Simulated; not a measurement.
# CH₄FOSi radical: one molecule under many settings, part 2 of 2

Gaussian basis; the settings change from run to run.

### 7 RPBE/aug-cc-pVDZ

Set apart from the defaults: atoms shaken by 0.08 Å, D4 dispersion.

The input, in.yaml:

```yaml
crystal:
  periodic: [false, false, false]
  atoms:
    - {symbol: C, position_ang: [-0.183963, 0.889606, -0.312135]}
    - {symbol: Si, position_ang: [0.316261, -0.806054, 0.170590]}
    - {symbol: O, position_ang: [1.968813, -0.712680, 0.331496]}
    - {symbol: F, position_ang: [-0.200443, -1.797542, -1.058219]}
    - {symbol: H, position_ang: [0.044344, 1.337515, -1.147709]}
    - {symbol: H, position_ang: [-0.114494, 1.561660, 0.638061]}
    - {symbol: H, position_ang: [-1.571247, 0.812216, -0.486494]}
    - {symbol: H, position_ang: [-0.153778, -1.270627, 1.600454]}
basis:
  gaussian: {orbitals: aug-cc-pVDZ}
magnetization: {spin_polarized: true, initial_magnetization: 1}
hamiltonian: {xc: {name: RPBE}, dispersion: d4}
```

Launch:

```console
> dft run in.yaml --threads 2 --pin off --events-out ev --progress --plain --max-ram 32768MiB --backend cpu
```

The log of the run:

```text
Functional definition: RPBE
  name "RPBE"
  cite "Hammer, Hansen & Nørskov, Phys. Rev. B 59, 7413 (1999) doi:10.1103/PhysRevB.59.7413"
  cite "Perdew, Burke & Ernzerhof, Phys. Rev. Lett. 77, 3865 (1996) doi:10.1103/PhysRevLett.77.3865"
  parameter kappa = 0.804
  parameter beta = 0.06672455060314922
  exchange = rpbe_x(kappa = kappa, mu = beta*pi^2/3)
  correlation = pbe_c(beta = beta)
1174 factors; their error is unknown
mean field evaluation 1: about -13727.6036 eV, gradient 5.7e1 eV
mean field evaluation 2: about -13617.8535 eV, gradient 1.4e2 eV
mean field evaluation 4: about -13740.2292 eV, gradient 2.4e1 eV
mean field evaluation 8: about -13742.6265 eV, gradient 3.2e-1 eV
mean field evaluation 16: about -13742.5748 eV, gradient 8.4e-3 eV
mean field evaluation 32: about -13742.5622 eV, gradient 1.5e0 eV
mean field -13742.57476278 eV, -505.0303074804 hartree, gradient 9.3e-6 eV, S^2 0.753396; 3 other end points of the search recorded, 0 dependent functions left out
reference -13742.57483104 eV, -505.0303099890 hartree; 21, 20 occupied and 111, 112 virtual orbitals, 1174 factors
Total energy: -13743.10661463 eV, -505.0498526753 hartree
```

It took 4.5 s on 2 threads of AMD EPYC 7R13, shared host.

⟨S²⟩ 0.753.

### 8 BHLYP/aug-cc-pVTZ

Options: multiplicity 4, density fitting with def2-universal-jkfit, D3(BJ) with three-body dispersion, relativity set to scalar.

The input, in.yaml:

```yaml
crystal:
  periodic: [false, false, false]
  atoms:
    - {symbol: C, position_ang: [-0.373862, 0.890645, -0.192127]}
    - {symbol: Si, position_ang: [0.315809, -0.791041, 0.174076]}
    - {symbol: O, position_ang: [1.952468, -0.649549, 0.271448]}
    - {symbol: F, position_ang: [-0.159138, -1.795922, -0.969480]}
    - {symbol: H, position_ang: [0.050912, 1.284199, -1.117506]}
    - {symbol: H, position_ang: [-0.149931, 1.582160, 0.621225]}
    - {symbol: H, position_ang: [-1.457213, 0.816066, -0.312940]}
    - {symbol: H, position_ang: [-0.086946, -1.393459, 1.469404]}
basis:
  gaussian: {orbitals: aug-cc-pVTZ, fitting: {mean_field: def2-universal-jkfit}}
magnetization: {spin_polarized: true, initial_magnetization: 3}
hamiltonian: {xc: {name: BHLYP}, dispersion: d3bjatm, pseudopotentials: {relativity: scalar}}
output: {forces: true}
```

Launch:

```console
> dft run in.yaml --threads 2 --pin off --events-out ev --progress --plain --max-ram 32768MiB --backend cuda --devices 0, --max-vram 18GiB
```

The log of the run:

```text
Functional definition: BHLYP
  name "BHLYP"
  cite "Becke, J. Chem. Phys. 98, 1372 (1993) doi:10.1063/1.464304"
  cite "Becke, Phys. Rev. A 38, 3098 (1988) doi:10.1103/PhysRevA.38.3098"
  cite "Lee, Yang & Parr, Phys. Rev. B 37, 785 (1988) doi:10.1103/PhysRevB.37.785"
  parameter a = 0.5
  exchange = (1 - a)*b88_x + a*exact_x
  correlation = lyp_c
429 factors; integrals over basis functions are off by at most 1.1e0 eV
mean field evaluation 1: about -13748.3074 eV, gradient 3.8e1 eV
mean field evaluation 2: about -13744.1579 eV, gradient 4.7e1 eV
mean field evaluation 4: about -13755.1206 eV, gradient 4.4e0 eV
mean field evaluation 8: about -13755.3581 eV, gradient 5.7e-1 eV
mean field evaluation 16: about -13755.4140 eV, gradient 9.0e-2 eV
mean field evaluation 32: about -13755.4191 eV, gradient 2.6e-2 eV
mean field evaluation 64: about -13755.2522 eV, gradient 3.2e0 eV
mean field -13755.41959659 eV, -505.5023464166 hartree, gradient 8.1e-8 eV, S^2 3.771514; 6 other end points of the search recorded, 0 dependent functions left out
the calculation of the forces begins
reference -13755.41977397 eV, -505.5023529352 hartree; 22, 19 occupied and 258, 261 virtual orbitals, 429 factors
Total energy: -13755.60571155 eV, -505.5091860149 hartree
Relativity: scalar
Atom 0 at    -0.373862     0.890645    -0.192127 Å, force    -1.230983     3.723851    -0.457346 eV/Å
Atom 1 at     0.315809    -0.791041     0.174076 Å, force    -0.966555    -2.508477     0.160335 eV/Å
Atom 2 at     1.952468    -0.649549     0.271448 Å, force     0.446528     0.069580    -0.306653 eV/Å
Atom 3 at    -0.159138    -1.795922    -0.969480 Å, force     0.683762     0.878414     0.559429 eV/Å
Atom 4 at     0.050912     1.284199    -1.117506 Å, force     0.760832    -0.375712    -0.632094 eV/Å
Atom 5 at    -0.149931     1.582160     0.621225 Å, force     0.167541    -0.635458     0.096330 eV/Å
Atom 6 at    -1.457213     0.816066    -0.312940 Å, force     0.025572    -0.924877     0.363368 eV/Å
Atom 7 at    -0.086946    -1.393459     1.469404 Å, force     0.113303    -0.227321     0.216632 eV/Å
Dipole moment:     0.365245    -0.708974    -0.044368 e Å
```

Wall time 10 s (1 × H100 (card shared with other runs) with 2 threads of AMD EPYC 7R13, shared host); peak host memory 0.88 GiB.

Largest force 3.949 eV/Å, dipole 3.84 D, ⟨S²⟩ 3.772.

### 9 r2SCAN/6-31G*

This run has charge -1, multiplicity 1, atoms shaken by 0.03 Å, rVV10 dispersion.

The input, in.yaml:

```yaml
crystal:
  periodic: [false, false, false]
  atoms:
    - {symbol: C, position_ang: [-0.353518, 0.887225, -0.230071]}
    - {symbol: Si, position_ang: [0.373891, -0.771816, 0.180514]}
    - {symbol: O, position_ang: [1.993682, -0.609201, 0.257918]}
    - {symbol: F, position_ang: [-0.152976, -1.791248, -1.004761]}
    - {symbol: H, position_ang: [0.038216, 1.330470, -1.132564]}
    - {symbol: H, position_ang: [-0.149114, 1.632392, 0.629798]}
    - {symbol: H, position_ang: [-1.481714, 0.784606, -0.334542]}
    - {symbol: H, position_ang: [-0.065492, -1.385706, 1.439514]}
basis:
  gaussian: {orbitals: "6-31G*"}
total_charge: -1
hamiltonian: {xc: {name: r2SCAN}, dispersion: rvv10}
```

Launch:

```console
> dft run in.yaml --threads 2 --pin off --events-out ev --progress --plain --max-ram 32768MiB --backend cpu
```

The log of the run:

```text
Functional definition: r2SCAN+rVV10
  name "r2SCAN+rVV10"
  cite "Furness, Kaplan, Ning, Perdew & Sun, J. Phys. Chem. Lett. 11, 8208 (2020) doi:10.1021/acs.jpclett.0c02405"
  cite "Furness, Kaplan, Ning, Perdew & Sun, J. Phys. Chem. Lett. 11, 9248 (2020) doi:10.1021/acs.jpclett.0c03077"
  cite "Vydrov & Van Voorhis, J. Chem. Phys. 133, 244103 (2010) doi:10.1063/1.3521275"
  cite "Sabatini, Gorni & de Gironcoli, Phys. Rev. B 87, 041108(R) (2013) doi:10.1103/PhysRevB.87.041108"
  cite "Ning et al., Phys. Rev. B 106, 075422 (2022) doi:10.1103/PhysRevB.106.075422"
  parent "r2scan"
  parameter k0 = 0.174
  parameter k1 = 0.065
  parameter a1 = 4.9479
  exchange = r2scan_x(k0 = k0, k1 = k1, a1 = a1)
  correlation = r2scan_c + rvv10(11.95, 0.0093)
812 factors; their error is unknown
mean field evaluation 1: about -13735.4983 eV, gradient 5.1e1 eV
mean field evaluation 2: about -13684.2894 eV, gradient 1.5e2 eV
mean field evaluation 4: about -13740.8012 eV, gradient 9.8e0 eV
mean field evaluation 8: about -13741.0072 eV, gradient 2.8e-1 eV
mean field evaluation 16: about -13740.9442 eV, gradient 2.4e-5 eV
mean field -13740.94421402 eV, -504.9703859185 hartree, gradient 2.4e-5 eV, S^2 0.000000; 0 other end points of the search recorded, 0 dependent functions left out
reference -13740.94422368 eV, -504.9703862739 hartree; 21, 21 occupied and 51, 51 virtual orbitals, 812 factors
Total energy: -13740.94422368 eV, -504.9703862739 hartree
```

It took 2.1 s on 2 threads of AMD EPYC 7R13, shared host.

### 10 revPBE0/def2-SVPD

Options: charge +1, multiplicity 1, D4 dispersion.

The input, in.yaml:

```yaml
crystal:
  periodic: [false, false, false]
  atoms:
    - {symbol: C, position_ang: [-0.373862, 0.890645, -0.192127]}
    - {symbol: Si, position_ang: [0.315809, -0.791041, 0.174076]}
    - {symbol: O, position_ang: [1.952468, -0.649549, 0.271448]}
    - {symbol: F, position_ang: [-0.159138, -1.795922, -0.969480]}
    - {symbol: H, position_ang: [0.050912, 1.284199, -1.117506]}
    - {symbol: H, position_ang: [-0.149931, 1.582160, 0.621225]}
    - {symbol: H, position_ang: [-1.457213, 0.816066, -0.312940]}
    - {symbol: H, position_ang: [-0.086946, -1.393459, 1.469404]}
basis:
  gaussian: {orbitals: def2-SVPD}
total_charge: 1
hamiltonian: {xc: {name: revPBE0}, dispersion: d4}
output: {forces: true}
```

The command is unchanged.

The log of the run:

```text
Functional definition: revPBE0
  name "revPBE0"
  cite "Zhang & Yang, Phys. Rev. Lett. 80, 890 (1998) doi:10.1103/PhysRevLett.80.890"
  cite "Adamo & Barone, J. Chem. Phys. 110, 6158 (1999) doi:10.1063/1.478522"
  cite "Perdew, Burke & Ernzerhof, Phys. Rev. Lett. 77, 3865 (1996) doi:10.1103/PhysRevLett.77.3865"
  parameter a = 0.25
  parameter kappa = 1.245
  parameter beta = 0.06672455060314922
  exchange = (1 - a)*pbe_x(kappa = kappa, mu = beta*pi^2/3) + a*exact_x
  correlation = pbe_c(beta = beta)
1040 factors; their error is unknown
mean field evaluation 1: about -13695.2471 eV, gradient 1.0e2 eV
mean field evaluation 2: about -13507.6143 eV, gradient 2.4e2 eV
mean field evaluation 4: about -13705.9510 eV, gradient 7.7e1 eV
mean field evaluation 8: about -13721.0437 eV, gradient 9.4e-1 eV
mean field evaluation 16: about -13721.1310 eV, gradient 6.8e-3 eV
mean field -13721.13095464 eV, -504.2422620665 hartree, gradient 6.3e-5 eV, S^2 0.000000; 2 other end points of the search recorded, 0 dependent functions left out
the calculation of the forces begins
reference -13721.13100040 eV, -504.2422637481 hartree; 20, 20 occupied and 102, 102 virtual orbitals, 1040 factors
Total energy: -13721.39429030 eV, -504.2519394734 hartree
Atom 0 at    -0.373862     0.890645    -0.192127 Å, force    -0.359240     2.831979    -0.174956 eV/Å
Atom 1 at     0.315809    -0.791041     0.174076 Å, force     1.072168    -1.872421    -1.403213 eV/Å
Atom 2 at     1.952468    -0.649549     0.271448 Å, force    -0.666640     0.458835     0.437847 eV/Å
Atom 3 at    -0.159138    -1.795922    -0.969480 Å, force    -0.330757    -0.045712    -0.054938 eV/Å
Atom 4 at     0.050912     1.284199    -1.117506 Å, force     0.487282    -0.297173    -0.348601 eV/Å
Atom 5 at    -0.149931     1.582160     0.621225 Å, force     0.309277    -0.026412     0.446620 eV/Å
Atom 6 at    -1.457213     0.816066    -0.312940 Å, force    -0.489433    -0.929107     0.104328 eV/Å
Atom 7 at    -0.086946    -1.393459     1.469404 Å, force    -0.022658    -0.119988     0.992914 eV/Å
Dipole moment:    -0.461524     0.648266     0.466004 e Å
```

It took 2.6 s on 2 threads of AMD EPYC 7R13, shared host.

Largest force 2.860 eV/Å.

### 11 All runs side by side

```csv
level,charge,multiplicity,geometry,functions,energy (eV),time
wPBEh/6-31G*,0,2,relaxed,72,-13735.502,4.1 s
r2SCAN/6-31G*,0,2,shaken,72,-13740.241,2.4 s
wB97/STO-3G,0,4,relaxed,28,-13560.081,3.1 s
RPA/STO-3G,0,2,"relaxed, point charge",28,-13536.461,1.2 s
wB97X/def2-SVPD,0,2,shaken,122,-13735.778,20 s
RPBE/aug-cc-pVDZ,0,2,shaken,132,-13743.107,4.5 s
BHLYP/aug-cc-pVTZ,0,4,relaxed,280,-13755.606,10 s
r2SCAN/6-31G*,-1,1,shaken,72,-13740.944,2.1 s
revPBE0/def2-SVPD,1,1,relaxed,122,-13721.394,2.6 s
```

### 12 Outcome

The summary covers parts 1 to 2.

```
quantity                  value
    runs                      9
quickest      RPA/STO-3G, 1.2 s
 slowest  wB97X/def2-SVPD, 20 s
```

In words: The runs differ in state or geometry as well as level, so their energies can't be set against each other. Run time spans a factor of 17, from RPA/STO-3G to wB97X/def2-SVPD. The jobs differ in tasks and options as well as level.
